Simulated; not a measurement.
# CaGdAlO4 (I4mm): melt, quench and glass, part 4 of 4

What does a liquid and a glass of the formula of CaGdAlO4 (I4mm) look like? Random packing, a short run at 2805 K, a quench and a relaxation.

DFT PBEsol, scalar-relativistic, plane waves, PAW. Earlier steps stand in the parts before.

### Step 16. The glass on a finer mesh

Contents of input.yaml:

```yaml
crystal:
  lattice:
    - [5.938326406, 0.0, 0.0]
    - [0.0, 5.938326406, 0.0]
    - [0.0, 0.0, 5.938326406]
  atoms:
    - { symbol: Al, position: [0.7415936102, 0.7966410803, 0.3102407985] }
    - { symbol: Al, position: [0.398907731, 0.4993589828, 0.593390903] }
    - { symbol: Ca, position: [0.4249190018, 0.3368903125, 0.0549360147] }
    - { symbol: Ca, position: [0.9140815969, 0.7871659958, 0.8761755833] }
    - { symbol: Gd, position: [0.8643453388, 0.2684784939, 0.4407738489], spin: 7.4 }
    - { symbol: Gd, position: [0.314878817, 0.9878524781, 0.5449669226], spin: 7.39 }
    - { symbol: O, position: [0.54032741, 0.2619865012, 0.6943032937] }
    - { symbol: O, position: [0.5778426436, 0.0436392879, 0.255546366] }
    - { symbol: O, position: [0.633052033, 0.6986697529, 0.567048704] }
    - { symbol: O, position: [0.0343853535, 0.1250807538, 0.7300452183] }
    - { symbol: O, position: [0.2425627725, 0.6647785271, 0.7764311017] }
    - { symbol: O, position: [0.741181917, 0.5547932989, 0.1426086278] }
    - { symbol: O, position: [1.0057981557, 0.9301981841, 0.3053281461] }
    - { symbol: O, position: [0.2327441112, 0.3947115496, 0.373450929] }
basis:
  ecutwfc: 420
kpoints:
  mp_grid: { grid: [2, 2, 2] }
hamiltonian:
  xc: pbesol
scf:
  occupations: { method: gaussian, width: 0.05 }
  lower_state_search: "off"
  n_extra_bands: 98
output:
  forces: true
  stress: true
  eigenvalues: true
  populations: true
  hubbard: { sites: [{ species: Gd, l: f }] }
  dos: { projected: true, de: 0.05 }
  bader: true
magnetization:
  spin_polarized: true
checkpoint:
  read: start.run
  write: ck
  compress: false
  write_wavefunctions: false
  write_every: 100000
```

It reads its starting density from start.run, saved by an earlier run on this cell.

Started as:

```
dft run input.yaml --threads 8 --pin off --max-ram 14336MiB --backend cpu --events-out ev --progress --plain --runs-dir out
```

Standard output:

```text
Warning: checkpoint.read: spin seed differs: saved d21002001ecc…, current 790d56706510…; the loaded state replaces the seed-built initial guess (but the starting_ns of a DFT+U solve that opens without the state's occupation matrices), so the run may converge into the producing seed's basin, or, where the symmetry group that follows from this deck's starting moments and starting_ns does not hold the saved magnetisation, lose that magnetisation at its first build. Where atoms have moved since the state was saved, this difference can also decide whether moments are moved with them. A self-consistent run of this deck without the state starts from its starting moments and, under a DFT+U term, its starting_ns
Warning: RAYON_NUM_THREADS=8 ignored (pool sized by the plan → 8); use --threads N
Gd: projections on atomic orbitals take those of the free atom [Kr 4d10] 4f7 5s2 5p6 5d1 6s2, of charge +0.00 (hamiltonian.pseudopotentials.projection_atoms); the dataset's partial waves leave at most 2.5e-4 of an orbital's norm unspanned inside its sphere
scf.n_extra_bands = 98 over 55 filled bands (N_el = 110.0): the run solves 153 bands
Engine: dft, x86_64-unknown-linux-gnu
Pseudopotentials: kind: paw
Pseudopotential: Al, paw, valence charge 3, recommended cutoff 420 eV (normal), Al.paw
Pseudopotential: Ca, paw, valence charge 10, recommended cutoff 420 eV (normal), Ca.paw
Pseudopotential: Gd, paw, valence charge 18, recommended cutoff 420 eV (normal), Gd.paw
Pseudopotential: O, paw, valence charge 6, recommended cutoff 420 eV (normal), O.paw
Functional definition: PBEsol
  exchange = pbesol_x
  correlation = pbesol_c
Crystal: 14 atoms, lattice volume = 209.407 Å³
Basis set: ecut = 420 eV, 4067 PW (Γ), exchange–correlation on 80×80×80 points (8 copies of the dense FFT grid, shifted against one another)
Bands: 153, of which v1, the nominal top of the filled ones, is band 55 counted from 1 (54 counted from 0)
Symmetry: 1 space group operations
Space group: P1 (ITA 1), of the structure as read, at distance tolerance 5.9e-5 Å
Magnetic group: BNS 1.1 (UNI 1), of the structure as read, at distance tolerance 5.9e-5 Å
k-points: 8
Non-local potential: Al, projectors of the file, l = 0: 2, l = 1: 2, l = 2: 1
Non-local potential: Ca, projectors of the file, l = 0: 3, l = 1: 2, l = 2: 2
Non-local potential: Gd, projectors of the file, l = 0: 3, l = 1: 2, l = 2: 2, l = 3: 3
Non-local potential: O, projectors of the file, l = 0: 2, l = 1: 2, l = 2: 1
PAW form: soft (Blöchl's): semilocal exchange-correlation on the pseudo side does not see the compensation charge
PAW frozen core: Al, regenerated for the run's functional, and the local potential with it (the file was generated under x = pbe(κ = 0.804, μ = 0.2195149727645171), c = pbe(β = 0.06672455060314922))
PAW frozen core: Ca, regenerated for the run's functional, and the local potential with it (the file was generated under x = pbe(κ = 0.804, μ = 0.2195149727645171), c = pbe(β = 0.06672455060314922))
PAW frozen core: Gd, regenerated for the run's functional, and the local potential with it (the file was generated under x = pbe(κ = 0.804, μ = 0.2195149727645171), c = pbe(β = 0.06672455060314922))
PAW frozen core: O, regenerated for the run's functional, and the local potential with it (the file was generated under x = pbe(κ = 0.804, μ = 0.2195149727645171), c = pbe(β = 0.06672455060314922))
PAW one-centre angular grid: Al, 110 points (default); XC on 64 Gauss nodes
PAW one-centre angular grid: Ca, 110 points (default); XC on 64 Gauss nodes
PAW one-centre angular grid: Gd, 590 points (default); XC on 64 Gauss nodes
PAW one-centre angular grid: O, 110 points (default); XC on 64 Gauss nodes
Initial density: read from a saved state, or passed on in memory by an earlier SCF of this step, an earlier step, the calling program or the single point that the run made first
Starting moments: Σ|m| = 14.79 μB on 2 of 14 sites; this step starts from the density that it was given
Initial wavefunctions: pseudopotential atomic-orbital guess
Functional: x = pbesol(κ = 0.804, μ = 0.12345679012345678), c = pbesol(β = 0.046)
iter 1 solved again at ethr=1.98e-5 eV; its pass at ethr=3.10e-3 eV (dr2=2.18e-2 eV) is discarded
SCF iter   1: F=—  HF=-27601.311315 eV  |F-HF|=—  |Δ(HF+E_count)|=         —  Δρ=2.03e-3 (↑2.03e-3 ↓1.84e-3)  dr2=2.68e-2  dr2_m=2.96e-4  M=14.000 μB ∫|m|=14.041 μB  β_m=0.30  ethr=1.98e-5  ⟨swp⟩=7.4  Hψ=18491  notcnv=0  defer=1
preconditioner: auto → Resta (q_TF=auto, 2.451 Å⁻¹)  ε∞=2.2  [insulator: Δε(μ)=3.046 eV  Ē_g=23.991 eV  σ=0.050 eV  W_gap=1.00  n_scr=56 (ndim 8)  ℏωp=25.9 eV  f_vac=0.119  D(μ)=0.00/eV (n_scr^D=0)  ε∞_Penn≈2.2]
spin=Collinear: Resta preconditioning applied to the charge; magnetization (m = ρ↑ − ρ↓) channel mixes plain (no charge-response kernel on spin).
SCF iter   2: F=—  HF=-27601.306294 eV  |F-HF|=—  |Δ(HF+E_count)|=   5.02e-3  Δρ=1.08e-3 (↑1.08e-3 ↓9.72e-4)  dr2=5.42e-3  dr2_m=1.97e-4  M=14.000 μB ∫|m|=14.041 μB  β_m=0.39  ethr=1.98e-5  ⟨swp⟩=1.0  Hψ=2494  notcnv=0  defer=1
SCF iter   3: F=—  HF=-27601.305758 eV  |F-HF|=—  |Δ(HF+E_count)|=   5.35e-4  Δρ=5.52e-4 (↑5.52e-4 ↓4.74e-4)  dr2=1.27e-3  dr2_m=5.89e-5  M=14.000 μB ∫|m|=14.041 μB  β_m=0.53  ethr=4.93e-6  ⟨swp⟩=1.2  Hψ=2350  notcnv=0  defer=1
SCF iter   4: F=—  HF=-27601.305940 eV  |F-HF|=—  |Δ(HF+E_count)|=   1.82e-4  Δρ=1.48e-4 (↑1.30e-4 ↓1.48e-4)  dr2=1.54e-4  dr2_m=2.55e-6  M=14.000 μB ∫|m|=14.041 μB  β_m=0.50  ethr=1.16e-6  ⟨swp⟩=2.6  Hψ=2900  notcnv=0  defer=1
SCF iter   5: F=—  HF=-27601.305953 eV  |F-HF|=—  |Δ(HF+E_count)|=   1.33e-5  Δρ=6.34e-5 (↑6.03e-5 ↓6.34e-5)  dr2=2.78e-5  dr2_m=3.91e-7  M=14.000 μB ∫|m|=14.041 μB  β_m=0.64  ethr=1.40e-7  ⟨swp⟩=2.0  Hψ=2882  notcnv=0  defer=1
SCF iter   6: F=—  HF=-27601.305973 eV  |F-HF|=—  |Δ(HF+E_count)|=   1.92e-5  Δρ=4.59e-5 (↑4.30e-5 ↓4.59e-5)  dr2=1.42e-5  dr2_m=2.76e-8  M=14.000 μB ∫|m|=14.041 μB  β_m=0.55  ethr=2.53e-8  ⟨swp⟩=2.0  Hψ=2790  notcnv=0  defer=1
SCF iter   7: F=—  HF=-27601.305973 eV  |F-HF|=—  |Δ(HF+E_count)|=   5.57e-7  Δρ=8.23e-6 (↑8.23e-6 ↓7.77e-6)  dr2=4.47e-7  dr2_m=1.07e-8  M=14.000 μB ∫|m|=14.041 μB  β_m=0.71  ethr=1.30e-8  ⟨swp⟩=2.0  Hψ=2784  notcnv=0  defer=1
iter 8 met the thresholds in force, and the SCF goes on: an eigenvalue changes by 0.76 meV, over its tolerance of 0.50 meV (output.eigenvalues, Limitations)
SCF iter   8: F=-27601.305974 eV  HF=-27601.305974 eV  |F-HF|=1.64e-9  |Δ(HF+E_count)|=   7.65e-7  Δρ=3.13e-6 (↑3.13e-6 ↓3.10e-6)  dr2=7.50e-8  dr2_m=7.85e-10  M=14.000 μB ∫|m|=14.041 μB  β_m=0.68  ethr=9.09e-11  ⟨swp⟩=8.6  Hψ=10532  notcnv=0
iter 9 met the thresholds in force, and the SCF goes on: an eigenvalue changes by 0.14 meV, over its tolerance of 0.07 meV (output.eigenvalues, Limitations)
SCF iter   9: F=-27601.305974 eV  HF=-27601.305974 eV  |F-HF|=7.16e-9  |Δ(HF+E_count)|=   4.15e-8  Δρ=1.73e-6 (↑1.73e-6 ↓1.73e-6)  dr2=2.22e-8  dr2_m=1.46e-10  M=14.000 μB ∫|m|=14.041 μB  β_m=1.00  ethr=6.81e-11  ⟨swp⟩=2.0  Hψ=5696  notcnv=0
Mixer restart at iter 9: flushing history
SCF iter  10: F=-27601.305974 eV  HF=-27601.305974 eV  |F-HF|=1.52e-7  |Δ(HF+E_count)|=   4.76e-8  Δρ=4.18e-6 (↑4.18e-6 ↓4.18e-6)  dr2=1.49e-7  dr2_m=8.41e-11  M=14.000 μB ∫|m|=14.041 μB  β_m=1.00  ethr=2.02e-11  ⟨swp⟩=2.1  Hψ=3145  notcnv=0  κ⁻¹=1.0e0(r=1)
SCF iter  11: F=-27601.305974 eV  HF=-27601.305974 eV  |F-HF|=7.35e-10  |Δ(HF+E_count)|=   3.89e-8  Δρ=3.29e-7 (↑3.29e-7 ↓2.81e-7)  dr2=8.30e-10  dr2_m=8.32e-12  M=14.000 μB ∫|m|=14.041 μB  ethr=2.02e-11  ⟨swp⟩=1.3  Hψ=5946  notcnv=0
SCF 1 converged in 11 iterations: F = -27601.305974 eV  dr2 = 8.30e-10
SCF converged after 11 iterations
an eigenvalue changed by more than its tolerance at an iteration that met the thresholds in force, so the SCF went on 2 times, its first undamped step at iteration 9: the last check found none over its tolerance
Magnetization: 14.0000 μB (62.0000 up, 48.0000 down)
Absolute magnetization: 14.0427 μB (∫|ρ↑−ρ↓|, with the PAW one-centre terms)
Spin contamination: 0.0153 ħ² per cell (⟨S²⟩ above its minimum at these occupations)
Per-site moments (μB) at R_I (Å): [(0.00026930424252482265, 0.7208162272719395), (0.00036948298949493084, 0.7154688883886258), (0.0007873334741559391, 0.9221745718853002), (0.0012152696854254622, 0.8927545612882661), (6.733333457702903, 0.8938524818988283), (6.720809061507756, 0.8891670655421232), (-0.0005965955970219166, 0.7205559092562596), (0.0014112808451413124, 0.7381835448736175), (-4.667279819733431e-5, 0.7238850994830004), (0.016991762687172587, 0.8891670655421232), (-0.002119493947328577, 0.7154688883886258), (0.0005196049399781244, 0.7208162272719395), (-0.000750074127656434, 0.7252751728582567), (0.002001059288723795, 0.7222464441649328)]
Free energy (F): -27601.305974 eV
Harris-Foulkes:  -27601.305974 eV  (|F-HF|=7.35e-10)
Internal energy: -27601.305974 eV  (E = F + TS)
E sigma→0 (E₀):  -27601.305974 eV
Fermi energy:    8.141931 eV
--- Per-component energies (eV) ---
  E_band       = -431.983321
  E_kinetic    = 2827.011614
  E_local      = -9963.067934  (includes V_loc(G=0)·N_el)
  E_nonlocal   = 1120.450756
  E_hartree    = 3941.978719
  E_xc         = -1406.104634
  E_vxc        = -1663.871976  (∫ρ·V_xc dr)
  E_paw        = -16497.969072  (= ΣΔE_a)
  E_vpaw       = -636.483135  (= ΣTr[D̂ρ^β])
  E_aug_tail   = 0.019640  (compensation charges beyond the density's cutoff)
  E_ewald      = -7625.505575
  E_core_change = 1.880512  (= ΣΔE_core)
  E_smearing   = -0.000000  (= −TS)
  E_closure    = 0.000000  (closes the sum)
  Σ components = -27601.305974   (vs F -27601.305974, Δ=0.00e0)
--- Forces (eV/Å), atoms counted from 1 ---
  atom   1  Al    -0.05716968    -0.03901134     0.00244303
  atom   2  Al    -0.05851990     0.15054001     0.05342318
  atom   3  Ca     0.06406137     0.14196515     0.01731879
  atom   4  Ca     0.10968441     0.15094958    -0.16214134
  atom   5  Gd     0.03937156     0.32282271    -0.12131916
  atom   6  Gd    -0.01532462    -0.07466719    -0.16116285
  atom   7  O      0.14245848    -0.31365170     0.03159219
  atom   8  O      0.06803140    -0.12017876    -0.08883450
  atom   9  O      0.05900405    -0.08628844     0.21467738
  atom  10  O     -0.04144590    -0.07207063     0.29032297
  atom  11  O     -0.12197867     0.03323181     0.02367579
  atom  12  O     -0.23304242    -0.06413436     0.03212677
  atom  13  O      0.19825817     0.17168372    -0.01232025
  atom  14  O     -0.15338927    -0.20120926    -0.11981509
  max |Σ_I F_I| component: 1.87e-5 eV/Å
--- Stress (GPa, compression-positive) ---
       -1.617845      -2.829264      -3.209500
       -2.829259      -1.670861       1.179938
       -3.209497       1.179957       2.980488
  P = ⅓ Tr σ = -0.1027 GPa (-1.027 kbar)
--- Band table (eV; the first three rows and the last of 16) ---
  k-point 0 ↑: bands = ["-35.9416", "-35.6143", "-31.4445", "-31.3253", "-14.2584", "-13.8554", "-13.7276", "-13.5348", "-13.3131", "-13.1241", "-12.8186", "-12.7044", "-12.6772", "-12.6327", "-12.5385", "-12.4967", "-10.9927", "-9.9376", "-9.5704", "-9.3108", "-9.1097", "-8.9449", "-8.8356", "-7.7120", "1.3333", "2.2020", "2.8655", "2.9894", "3.2344", "3.5354", "3.7251", "3.7509", "4.0206", "4.0418", "4.2076", "4.3588", "4.3944", "4.4058", "4.4684", "4.5042", "4.5442", "4.5684", "4.6285", "4.6886", "4.7758", "4.8119", "4.8309", "4.8693", "4.9502", "4.9585", "5.0745", "5.2356", "5.2742", "5.3789", "5.4358", "5.5409", "5.6598", "5.7954", "5.9724", "6.3121", "6.4438", "6.5720", "10.0530", "11.5186", "11.7214", "11.9671", "12.1568", "12.5010", "12.8665", "13.0282", "13.2533", "13.2990", "13.5633", "13.6949", "13.8570", "13.9909", "14.2210", "14.4928", "14.6904", "14.7923", "14.9039", "15.1064", "15.6498", "15.9084", "15.9564", "16.4472", "16.6200", "16.7696", "17.0185", "17.7443", "17.8453", "18.1398", "18.3131", "18.5856", "18.6975", "19.1079", "19.9518", "20.0644", "20.3700", "20.7002", "21.0825", "21.4638", "21.6835", "22.1884", "22.4725", "22.6097", "23.0339", "23.6881", "23.9388", "24.0908", "24.2490", "24.5934", "24.9460", "25.2041", "25.5656", "25.8334", "26.0145", "26.5390", "26.9903", "27.3418", "27.3789", "27.5414", "27.9877", "28.3129", "28.5472", "28.7427", "28.9656", "29.2427", "29.5727", "29.7433", "30.0575", "30.2935", "30.4033", "30.6953", "30.8345", "31.1172", "31.4776", "31.6309", "31.8328", "32.1497", "32.5886", "32.7182", "32.8522", "32.9863", "33.2741", "33.6103", "33.6892", "34.1482", "34.2772", "34.6487", "34.8251", "34.9191", "35.3601"]
[... 3 lines left out ...]
--- Löwdin populations: 14 sites ---
  site symbol       q [e]    m [muB]
     0     Al      1.9270     0.0028
     1     Al      1.9072     0.0024
     2     Ca      8.2195     0.0005
     3     Ca      8.2033     0.0007
     4     Gd     16.9717     6.9579
     5     Gd     17.0724     6.9493
     6      O      6.8258     0.0080
     7      O      6.8384     0.0105
     8      O      6.8529     0.0022
     9      O      6.7339     0.0369
    10      O      6.9492     0.0010
    11      O      6.9875     0.0039
    12      O      6.7600     0.0079
    13      O      6.8586     0.0083
  spilling = 0.008113 (of n_electrons = 110.000000)
--- Bader charges: 14 sites ---
  site symbol  charge [e]  shift [e]    m [muB]
     0     Al      2.4764     0.0026     0.0007
     1     Al      2.4796     0.0027     0.0010
     2     Ca      1.5626     0.0008     0.0020
     3     Ca      1.5476     0.0006     0.0031
     4     Gd      2.0201     0.0008     6.9494
     5     Gd      1.9878     0.0009     6.9396
     6      O     -1.5107     0.0013     0.0120
     7      O     -1.5081     0.0011     0.0145
     8      O     -1.6470     0.0010     0.0080
     9      O     -1.3070     0.0003     0.0332
    10      O     -1.5292     0.0013     0.0051
    11      O     -1.5527     0.0012     0.0065
    12      O     -1.4960     0.0011     0.0120
    13      O     -1.5235     0.0012     0.0128
  estimated error of the sums over rays = 5.5e-4 e
--- Occupation matrices: 2 shells (Löwdin-built; ε = 2.00e-2, provisional) ---
  Gd4 f_4F: site group C1 (1)
  Gd4 f_4F up     Tr n = 6.9943  λ = 0.998 0.999 0.999 0.999 0.999 1.000 1.000  [7× z3 0.14 A(1.00)]
  Gd4 f_4F dn     Tr n = 0.1408  λ = 0.007 0.009 0.012 0.019 0.022 0.028 0.044  [7× z3 0.14 A(1.00)]
  Gd5 f_4F: site group C1 (1)
  Gd5 f_4F up     Tr n = 6.9930  λ = 0.998 0.999 0.999 0.999 0.999 1.000 1.000  [7× z3 0.14 A(1.00)]
  Gd5 f_4F dn     Tr n = 0.1474  λ = 0.006 0.010 0.013 0.018 0.028 0.031 0.042  [7× z3 0.14 A(1.00)]
  Tr n, λ and their labels are of the run-group-symmetrised matrices; stabiliser: 1 of 2 elements of G0×{1,Θ} (closed), max defect 8.3e-16 at τ = 4.2e-3
```

It took 17 s on 8 threads of Intel Xeon 6975P-C (Granite Rapids), shared host; peak memory 1.4 GiB.

Result: volume 14.958 Å³/atom, pressure -0.10 GPa, mesh gap 3.06 eV, spin moments in the atoms' spheres Gd 6.73, 6.72 μB.

Counts of states by energy window, in eV from the valence-band top:

```csv
from,to,up,down,O 2p,Gd 4f,Gd 5d
-7,-6,0.00,0.00,0.00,0.00,0.00
-6,-5,1.00,1.00,1.47,0.01,0.07
-5,-4,1.00,1.00,1.43,0.02,0.13
-4,-3,3.98,3.43,5.55,0.15,0.53
-3,-2,11.42,5.75,10.10,5.06,0.83
-2,-1,14.30,7.83,12.67,7.93,0.68
-1,0,6.26,4.99,9.40,1.06,0.34
0,1,0.03,0.00,0.02,0.00,0.00
1,2,0.00,0.00,0.00,0.00,0.00
2,3,0.00,0.00,0.00,0.00,0.00
3,4,0.07,14.00,0.23,13.43,0.13
4,5,1.82,0.84,0.29,0.08,1.23
5,6,4.01,4.04,0.88,0.07,3.23
6,7,5.42,5.19,0.76,0.04,2.34
```

### Step 17. Summary of results

This closing draws on all 4 parts.

| quantity | value |
| --- | --- |
| liquid: length | 240 steps of 2 fs |
| liquid: temperature, first and last step | 2605 and 2415 K |
| liquid: temperature, second half | mean 2726 K, from 1568 to 3984 K |
| liquid: potential energy, second half | -147 meV/atom from this run's first step |
| quench: length | 240 steps of 2 fs |
| quench: temperature, first and last step | 2605 and 472 K |
| quench: temperature, second half | mean 1000 K, from 372 to 2251 K |
| quench: potential energy, second half | -189 meV/atom from this run's first step |
| glass over crystal | +237 meV/atom |
| volume of glass over crystal | 1.329 |
| gap on the mesh, glass and crystal | 3.06 eV, 2.76 eV |

Liquid: Against a set 2805 K the second half averages 2726 K with a spread of 499 K (in equilibrium 14 atoms would scatter by about 612 K, over a far longer run). Over the second half Ca atoms stand 1.2 Å (root mean square) from where they began, and the farthest move is 2.2 Å. No element travels much more than 1 Å, so the liquid hasn't yet diffused. Quench: The set-point goes from 2805 to 300 K in 480 fs, and the last tenth of the run averages 441 K. Such a rate, of order 10^16 K/s, is far beyond any furnace or quench, and the atoms lag the set-point. Over the second half O atoms stand 0.6 Å (root mean square) from where they began, and the farthest move is 1.6 Å. The glass lies 237 meV/atom above the crystal at +32.9 % in volume. It was relaxed at the zone centre and read on a 2×2×2 mesh, where it is no exact minimum (largest force component 0.32 eV/Å), and it is one small sample. The runs last under a picosecond at the zone centre alone, so the structures keep a memory of the random packing. No Hubbard term acts on the 4f shell of Gd, so its valence, moment and levels hold for this functional alone. The electronic state reached may lie above the lowest one, which would shift these energies. Spin–orbit coupling is left out.
